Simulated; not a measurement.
# Ag3AuSe2 (I4_132): from the listed cell to zero pressure, part 2 of 3

Aim: the volume at which the pressure of Ag3AuSe2 (I4_132) vanishes.

DFT r²SCAN, scalar-relativistic, plane waves, PAW.

**3. Another level, run 2**

input.yaml reads:

```yaml
crystal:
  lattice:
    - [-5.0560295031, 5.0560295031, 5.0560295031]
    - [5.0560295031, -5.0560295031, 5.0560295031]
    - [5.0560295031, 5.0560295031, -5.0560295031]
  atoms:
    - { symbol: Ag, position: [0.25, 0.6202579335, 0.3702579335] }
    - { symbol: Ag, position: [0.6202579335, 0.75, 0.3702579335] }
    - { symbol: Ag, position: [0.75, 0.8797420665, 0.1297420665] }
    - { symbol: Ag, position: [0.8797420665, 0.25, 0.1297420665] }
    - { symbol: Ag, position: [0.3702579335, 0.25, 0.6202579335] }
    - { symbol: Ag, position: [0.3702579335, 0.6202579335, 0.75] }
    - { symbol: Ag, position: [0.1297420665, 0.75, 0.8797420665] }
    - { symbol: Ag, position: [0.1297420665, 0.8797420665, 0.25] }
    - { symbol: Ag, position: [0.25, 0.1297420665, 0.8797420665] }
    - { symbol: Ag, position: [0.6202579335, 0.3702579335, 0.25] }
    - { symbol: Ag, position: [0.75, 0.3702579335, 0.6202579335] }
    - { symbol: Ag, position: [0.8797420665, 0.1297420665, 0.75] }
    - { symbol: Se, position: [0.5352604754, 0.5352604754, 0.5352604754] }
    - { symbol: Se, position: [0.5352604754, 0.5, 0.0] }
    - { symbol: Se, position: [0.5, 0.0, 0.9647395246] }
    - { symbol: Se, position: [0.0, 0.5352604754, 0.5] }
    - { symbol: Se, position: [0.9647395246, 0.5, 0.0] }
    - { symbol: Se, position: [0.9647395246, 0.9647395246, 0.9647395246] }
    - { symbol: Se, position: [0.0, 0.9647395246, 0.5] }
    - { symbol: Se, position: [0.5, 0.0, 0.5352604754] }
    - { symbol: Au, position: [0.25, 0.25, 0.25] }
    - { symbol: Au, position: [0.25, 0.5, 0.0] }
    - { symbol: Au, position: [0.5, 0.0, 0.25] }
    - { symbol: Au, position: [0.0, 0.25, 0.5] }
basis:
  ecutwfc: 500
  ecutrho_ratio: 4
kpoints:
  mp_grid: { grid: [4, 4, 4] }
hamiltonian:
  xc: r2scan
scf:
  occupations: { method: gaussian, width: 0.05 }
output:
  forces: true
  stress: true
  eigenvalues: true
relax:
  f_tol: 0.02
  max_steps: 40
```

The run is started by

```
dft run input.yaml --threads 4 --pin off --max-ram 10240MiB --backend cpu --events-out ev --progress --plain --runs-dir out
```

What it wrote:

```text
Warning: output.stress: scf.convergence.dr2_threshold = 1e-7 eV (the SCF's general default) is looser than the 2.4e-9 eV advised for a printed stress (1e-10 eV for each atom of the cell: 24). What an SCF threshold leaves in a stress goes as its square root, and in the free energy as the threshold itself, and one threshold admits the most on a small cell: of the crystals measured, under no hybrid functional and no lock of the moments, on runs that ended without the residual-converged pass, on stresses that held no estimate of that error, the worst erred by over 100 MPa in a component at 1e-7 eV an atom and by under 5 at 1e-10. Every solve of this run answers to scf.convergence.dr2_threshold, and the tensor of one is reported: a single SCF on the reported geometry and on this run's grids (its basis.xc_grid and basis.ecutrho_ratio typed), with scf.convergence.dr2_threshold at 2.4e-9 eV or tighter, prints it and tightens no other solve. Else set scf.convergence.dr2_threshold to 2.4e-9 eV or tighter. The threshold is an SCF's pass mark: one that does not reach it within its budget of iterations ends unconverged, or closes short of it on a stop that the run arms, and scf.convergence.dr2_threshold's page says what that costs each kind of run
Warning: RAYON_NUM_THREADS=4 ignored (pool sized by the plan → 4); use --threads N
Engine: dft, aarch64-unknown-linux-gnu
Pseudopotentials: kind: paw
Pseudopotential: Ag, paw, valence charge 19, recommended cutoff 500 eV (meta_gga), Ag.paw
Pseudopotential: Se, paw, valence charge 16, recommended cutoff 500 eV (meta_gga), Se.paw
Pseudopotential: Au, paw, valence charge 19, recommended cutoff 500 eV (meta_gga), Au.paw
Functional definition: r2SCAN
  parameter k0 = 0.174
  parameter k1 = 0.065
  parameter a1 = 4.9479
  exchange = r2scan_x(k0 = k0, k1 = k1, a1 = a1)
  correlation = r2scan_c
Crystal: 24 atoms, lattice volume = 516.998 Å³
Basis set: ecut = 500 eV, 13067 PW (Γ), exchange–correlation on 256×256×256 points (64 copies of the dense FFT grid, shifted against one another)
Bands: 260, of which v1, the nominal top of the filled ones, is band 216 counted from 1 (215 counted from 0)
Symmetry: 24 space group operations
Space group: I4132 (ITA 214), of the structure as read, at distance tolerance 8.0e-5 Å
k-points: 8 of 64
Non-local potential: Ag, projectors of the file, l = 0: 3, l = 1: 2, l = 2: 2, l = 3: 1
Non-local potential: Se, projectors of the file, l = 0: 2, l = 1: 2, l = 2: 3, l = 3: 1
Non-local potential: Au, projectors of the file, l = 0: 3, l = 1: 2, l = 2: 2, l = 3: 1
PAW form: soft (Blöchl's): semilocal exchange-correlation on the pseudo side does not see the compensation charge
PAW frozen core: Ag, regenerated for the run's functional (the file was generated under x = pbe(κ = 0.804, μ = 0.2195149727645171), c = pbe(β = 0.06672455060314922))
PAW frozen core: Se, regenerated for the run's functional (the file was generated under x = pbe(κ = 0.804, μ = 0.2195149727645171), c = pbe(β = 0.06672455060314922))
PAW frozen core: Au, regenerated for the run's functional (the file was generated under x = pbe(κ = 0.804, μ = 0.2195149727645171), c = pbe(β = 0.06672455060314922))
PAW one-centre angular grid: Ag, 590 points (default); XC on 160 Gauss nodes
PAW one-centre angular grid: Se, 590 points (default); XC on 160 Gauss nodes
PAW one-centre angular grid: Au, 590 points (default); XC on 160 Gauss nodes
Initial density: superposition of atomic densities (neutral atoms: chi_scale 0, normalization atom), corrected by the library's trained network
Initial wavefunctions: pseudopotential atomic-orbital guess
Functional: x = r2scan, c = r2scan; τ floored in thin density (d = 2e-4 eV/Å³)
SCF iter   1: F=—  HF=-187729.935576 eV  |F-HF|=—  |Δ(HF+E_count)|=         —  Δρ=1.06e-2  dr2=5.76e-1  dr2_τ=1.05e-1  ethr=1.77e-3  ⟨swp⟩=5.0  Hψ=6442  notcnv=0  defer=146
preconditioner: auto → Resta (q_TF=auto, 2.648 Å⁻¹)  ε∞=6.6  [insulator: Δε(μ)=0.416 eV  Ē_g=10.305 eV  σ=0.050 eV  W_gap=1.00  n_scr=176 (ndim 8)  ℏωp=24.4 eV  f_vac=0.068  D(μ)=0.00/eV (n_scr^D=0)  ε∞_Penn≈6.6]
SCF iter   2: F=—  HF=-187729.853398 eV  |F-HF|=—  |Δ(HF+E_count)|=   8.22e-2  Δρ=4.76e-3  dr2=9.57e-2  dr2_τ=1.55e-2  ethr=1.33e-4  ⟨swp⟩=2.0  Hψ=3178  notcnv=0  defer=288
SCF iter   3: F=—  HF=-187729.861419 eV  |F-HF|=—  |Δ(HF+E_count)|=   8.02e-3  Δρ=1.89e-3  dr2=1.91e-2  dr2_τ=6.98e-4  ethr=2.21e-5  ⟨swp⟩=2.5  Hψ=2978  notcnv=0  defer=288
SCF iter   4: F=—  HF=-187729.862205 eV  |F-HF|=—  |Δ(HF+E_count)|=   7.87e-4  Δρ=4.08e-4  dr2=7.51e-4  dr2_τ=1.05e-4  ethr=4.43e-6  ⟨swp⟩=2.0  Hψ=2688  notcnv=0  defer=288
SCF iter   5: F=—  HF=-187729.862780 eV  |F-HF|=—  |Δ(HF+E_count)|=   5.74e-4  Δρ=1.75e-4  dr2=1.55e-4  dr2_τ=1.38e-5  ethr=1.74e-7  ⟨swp⟩=2.0  Hψ=3008  notcnv=0  defer=288
SCF iter   6: F=—  HF=-187729.862829 eV  |F-HF|=—  |Δ(HF+E_count)|=   4.92e-5  Δρ=6.16e-5  dr2=2.38e-5  dr2_τ=7.59e-7  ethr=3.59e-8  ⟨swp⟩=2.0  Hψ=2684  notcnv=0  defer=288
SCF iter   7: F=-187729.862832 eV  HF=-187729.862834 eV  |F-HF|=2.49e-6  |Δ(HF+E_count)|=   5.37e-6  Δρ=1.94e-5  dr2=3.04e-6  dr2_τ=2.43e-7  ethr=2.31e-9  ⟨swp⟩=10.1  Hψ=9720  notcnv=0
SCF 1 converged in 7 iterations: F = -187729.862832 eV  dr2 = 3.04e-6
relax step   1: F+E_penalty+E_count = -187729.86283190 eV  Δ(F+E_penalty+E_count) = +0.000e0 eV  max|allowed force component| = 1.106e-1 eV/Å  Δτ_max = 0.0000 Å  (7 SCF iters, dr2 threshold 1.00e-5 eV, accepted)
[... 11 lines left out ...]
relax step   2: F+E_penalty+E_count = -187729.87743756 eV  Δ(F+E_penalty+E_count) = -1.461e-2 eV  max|allowed force component| = 3.372e-2 eV/Å  Δτ_max = 0.0265 Å  (6 SCF iters, dr2 threshold 7.65e-7 eV, accepted)
[... 8 lines left out ...]
relax step   3: F+E_penalty+E_count = -187729.87904912 eV  Δ(F+E_penalty+E_count) = -1.612e-3 eV  max|allowed force component| = 4.447e-3 eV/Å  Δτ_max = 0.0056 Å  (6 SCF iters, accepted)
iter 1 solved again at ethr=2.95e-12 eV; its pass at ethr=3.10e-3 eV (dr2=1.27e-8 eV) is discarded
SCF iter   1: F=—  HF=-187729.879049 eV  |F-HF|=—  |Δ(HF+E_count)|=         —  Δρ=1.59e-6  dr2=1.27e-8  dr2_τ=6.52e-10  ethr=2.95e-12  ⟨swp⟩=2.4  Hψ=7446  notcnv=0
preconditioner: auto → Resta (q_TF=auto, 2.648 Å⁻¹)  ε∞=6.7  [insulator: Δε(μ)=0.400 eV  Ē_g=10.257 eV  σ=0.050 eV  W_gap=1.00  n_scr=176 (ndim 8)  ℏωp=24.4 eV  f_vac=0.072  D(μ)=0.00/eV (n_scr^D=0)  ε∞_Penn≈6.7]
SCF iter   2: F=-187729.879049 eV  HF=-187729.879049 eV  |F-HF|=3.90e-9  |Δ(HF+E_count)|=   5.12e-9  Δρ=9.64e-7  dr2=5.28e-9  dr2_τ=1.50e-10  ethr=2.95e-12  ⟨swp⟩=3.0  Hψ=4700  notcnv=0
SCF 4 converged in 2 iterations: F = -187729.879049 eV  dr2 = 5.28e-9
SCF converged after 2 iterations
Free energy (F): -187729.879049 eV
Harris-Foulkes:  -187729.879049 eV  (|F-HF|=3.90e-9)
Internal energy: -187729.879049 eV  (E = F + TS)
E sigma→0 (E₀):  -187729.879049 eV
Fermi energy:    12.027693 eV
--- Per-component energies (eV) ---
  E_band       = -8280.772495
  E_kinetic    = 9704.784512
  E_local      = -61436.305092  (includes V_loc(G=0)·N_el)
  E_nonlocal   = -3450.544665
  E_hartree    = 28387.886205
  E_xc         = -3783.694726
  E_vxc        = -5204.093876  (∫ρ·V_xc dr)
  E_paw        = -101423.569577  (= ΣΔE_a)
  E_vpaw       = -5021.647296  (= ΣTr[D̂ρ^β])
  E_aug_tail   = 0.002099  (compensation charges beyond the density's cutoff)
  E_vtau       = 351.257046  (kinetic-family band-sum trace: ∫τ·v_τ [+ j·A + Jᵃ·Aᵃ] dr)
  E_ewald      = -55707.502620
  E_core_change = -20.935186  (= ΣΔE_core)
  E_smearing   = -0.000000  (= −TS)
  E_closure    = 0.000000  (closes the sum)
  Σ components = -187729.879049   (vs F -187729.879049, Δ=0.00e0)
--- Forces (eV/Å), atoms counted from 1 ---
  atom   1  Ag     0.00443699     0.00000000    -0.00000000
  atom   2  Ag     0.00000000     0.00443699     0.00000000
  atom   3  Ag    -0.00443699    -0.00000000    -0.00000000
  atom   4  Ag     0.00000000    -0.00443699    -0.00000000
  atom   5  Ag     0.00000000     0.00443699    -0.00000000
  atom   6  Ag    -0.00000000     0.00000000     0.00443699
  atom   7  Ag    -0.00000000    -0.00443699    -0.00000000
  atom   8  Ag    -0.00000000     0.00000000    -0.00443699
  atom   9  Ag    -0.00443699     0.00000000    -0.00000000
  atom  10  Ag     0.00000000     0.00000000     0.00443699
  atom  11  Ag     0.00443699    -0.00000000    -0.00000000
  atom  12  Ag     0.00000000    -0.00000000    -0.00443699
  atom  13  Se     0.00014105     0.00014105     0.00014105
  atom  14  Se    -0.00014105     0.00014105     0.00014105
  atom  15  Se    -0.00014105    -0.00014105     0.00014105
  atom  16  Se     0.00014105    -0.00014105     0.00014105
  atom  17  Se     0.00014105    -0.00014105    -0.00014105
  atom  18  Se    -0.00014105    -0.00014105    -0.00014105
  atom  19  Se    -0.00014105     0.00014105    -0.00014105
  atom  20  Se     0.00014105     0.00014105    -0.00014105
  atom  21  Au    -0.00000000    -0.00000000     0.00000000
  atom  22  Au     0.00000000    -0.00000000     0.00000000
  atom  23  Au     0.00000000     0.00000000    -0.00000000
  atom  24  Au     0.00000000     0.00000000    -0.00000000
  max |Σ_I F_I| component: 2.96e-17 eV/Å
--- Stress (GPa, compression-positive) ---
       -1.253092      -0.000000       0.000000
       -0.000000      -1.253092       0.000000
        0.000000       0.000000      -1.253092
  P = ⅓ Tr σ = -1.2531 GPa (-12.531 kbar)
--- Band table (eV; the first three rows and the last of 8) ---
  k-point 0: bands = ["-95.3771", "-95.3770", "-95.3770", "-95.3770", "-81.8205", "-81.8195", "-81.8195", "-81.8184", "-81.8184", "-81.8184", "-81.8184", "-81.8184", "-81.8184", "-81.8173", "-81.8173", "-81.8163", "-46.4478", "-46.4478", "-46.4478", "-46.4477", "-46.1437", "-46.1437", "-46.1417", "-46.1417", "-46.1417", "-46.1382", "-46.1382", "-46.1382", "-44.4909", "-44.4909", "-44.4909", "-44.4847", "-44.4847", "-44.4847", "-44.4817", "-44.4817", "-44.4817", "-44.4792", "-44.4771", "-44.4771", "-44.4771", "-44.4756", "-44.4756", "-44.4697", "-44.4697", "-44.4697", "-44.4688", "-44.4688", "-44.4678", "-44.4678", "-44.4678", "-44.4656", "-44.4618", "-44.4618", "-44.4618", "-44.4600", "-44.4600", "-44.4600", "-44.4527", "-44.4527", "-44.4527", "-44.4516", "-44.4516", "-44.4516", "-36.5722", "-36.5721", "-36.5721", "-36.5721", "-36.5703", "-36.5703", "-36.5703", "-36.5703", "-36.5574", "-36.5574", "-36.5574", "-36.5574", "-36.5574", "-36.5574", "-36.5574", "-36.5574", "-36.5574", "-36.5574", "-36.5574", "-36.5574", "-36.5574", "-36.5573", "-36.5573", "-36.5573", "-36.5353", "-36.5353", "-36.5352", "-36.5352", "-36.5352", "-36.5352", "-36.5352", "-36.5352", "-36.5352", "-36.5352", "-36.5352", "-36.5352", "-36.5352", "-36.5352", "-36.5352", "-36.5352", "-2.0606", "-1.6944", "-1.6944", "-1.6944", "-1.4003", "-1.4003", "-1.4003", "-1.2524", "5.6971", "5.8495", "5.8495", "5.8495", "5.8757", "5.8757", "6.2318", "6.2318", "6.2318", "6.4494", "6.4494", "6.4494", "6.5190", "6.5190", "6.7334", "6.9543", "6.9543", "6.9543", "7.0514", "7.0514", "7.0514", "7.2396", "7.2396", "7.3453", "7.3453", "7.3453", "7.3910", "7.3910", "7.3910", "7.5546", "7.5546", "7.5608", "7.5608", "7.5608", "7.6382", "7.7210", "7.7210", "7.7210", "7.7670", "7.7670", "7.7670", "7.8431", "7.8431", "7.8909", "7.8909", "7.8909", "7.9441", "7.9441", "7.9441", "7.9532", "8.0425", "8.0425", "8.0425", "8.0440", "8.2003", "8.2003", "8.2003", "8.2332", "8.2332", "8.2794", "8.2794", "8.2794", "8.3544", "8.3544", "8.3544", "8.3714", "8.4790", "8.4790", "8.5095", "8.5095", "8.5095", "8.5382", "8.6655", "8.6655", "8.6655", "8.8306", "8.8306", "8.8306", "8.9050", "8.9050", "8.9050", "8.9228", "8.9228", "8.9771", "8.9866", "8.9866", "9.9985", "9.9985", "9.9985", "10.0195", "10.4018", "10.4018", "10.4018", "10.6803", "10.6803", "10.6803", "11.0852", "11.0852", "11.0852", "11.5175", "11.5175", "11.5175", "11.8256", "11.8256", "12.2255", "12.7762", "12.7762", "12.9772", "12.9772", "12.9772", "13.8712", "13.8712", "13.8712", "14.9771", "15.4760", "15.4760", "15.4760", "16.4994", "16.4994", "17.6803", "17.6803", "17.6803", "18.4179", "18.4179", "18.4179", "18.6382", "18.6382", "19.0075", "19.1958", "19.1958", "19.1958", "19.4846", "19.4846", "19.4846", "19.7889", "19.7889", "20.0082", "20.2151", "20.2151", "20.5624", "20.5624", "20.5624", "20.6434", "20.6434", "20.6434", "21.0240", "21.0240", "21.0240"]
[... 3 lines left out ...]
--- Relaxed structure (3 steps of the walk, 3 accepted, 0 SCFs on fresh bases) ---
  F+E_penalty+E_count = -187729.87904912 eV   max|allowed force component| = 4.447e-3 eV/Å
  atoms:
    - { symbol: Ag, position: [0.24999999999999997, 0.620478911450217, 0.3704789114502171] }
    - { symbol: Ag, position: [0.620478911450217, 0.75, 0.37047891145021716] }
    - { symbol: Ag, position: [0.7500000000000002, 0.8795210885497831, 0.12952108854978298] }
    - { symbol: Ag, position: [0.8795210885497828, 0.24999999999999997, 0.12952108854978298] }
    - { symbol: Ag, position: [0.3704789114502171, 0.25, 0.6204789114502172] }
    - { symbol: Ag, position: [0.37047891145021716, 0.620478911450217, 0.75] }
    - { symbol: Ag, position: [0.12952108854978298, 0.7500000000000001, 0.8795210885497828] }
    - { symbol: Ag, position: [0.12952108854978298, 0.8795210885497828, 0.24999999999999997] }
    - { symbol: Ag, position: [0.24999999999999997, 0.12952108854978292, 0.8795210885497828] }
    - { symbol: Ag, position: [0.6204789114502172, 0.37047891145021716, 0.25] }
    - { symbol: Ag, position: [0.75, 0.37047891145021716, 0.620478911450217] }
    - { symbol: Ag, position: [0.8795210885497828, 0.12952108854978298, 0.7500000000000001] }
    - { symbol: Se, position: [0.5328747620145202, 0.5328747620145202, 0.5328747620145202] }
    - { symbol: Se, position: [0.5328747620145202, 0.5, 0.0] }
    - { symbol: Se, position: [0.5, 0.0, 0.96712523798548] }
    - { symbol: Se, position: [0.0, 0.5328747620145202, 0.5] }
    - { symbol: Se, position: [0.96712523798548, 0.5, 0.0] }
    - { symbol: Se, position: [0.96712523798548, 0.96712523798548, 0.96712523798548] }
    - { symbol: Se, position: [0.0, 0.96712523798548, 0.5] }
    - { symbol: Se, position: [0.5, 0.0, 0.5328747620145202] }
    - { symbol: Au, position: [0.25, 0.25, 0.25] }
    - { symbol: Au, position: [0.25000000000000006, 0.5, 0.0] }
    - { symbol: Au, position: [0.5, 0.0, 0.25000000000000006] }
    - { symbol: Au, position: [0.0, 0.25000000000000006, 0.5] }
```

Run time: 3.6 min. Hardware: 4 threads of Arm Neoverse V2, shared host; peak memory 4.4 GiB.

Relaxation path:

```
step  energy from step 1 (meV/atom)  largest force component (eV/Å)
   1                            0.0                           0.111
   2                           -0.6                           0.034
   3                           -0.7                           0.004
```

Step 1 is the start. The run keeps the 24 symmetry operations that it found, so it can't reach a distortion that breaks them.

This gives: volume 21.542 Å³/atom, pressure -1.25 GPa, gap on the mesh 0.40 eV.

(Continued in part 3 of 3.)
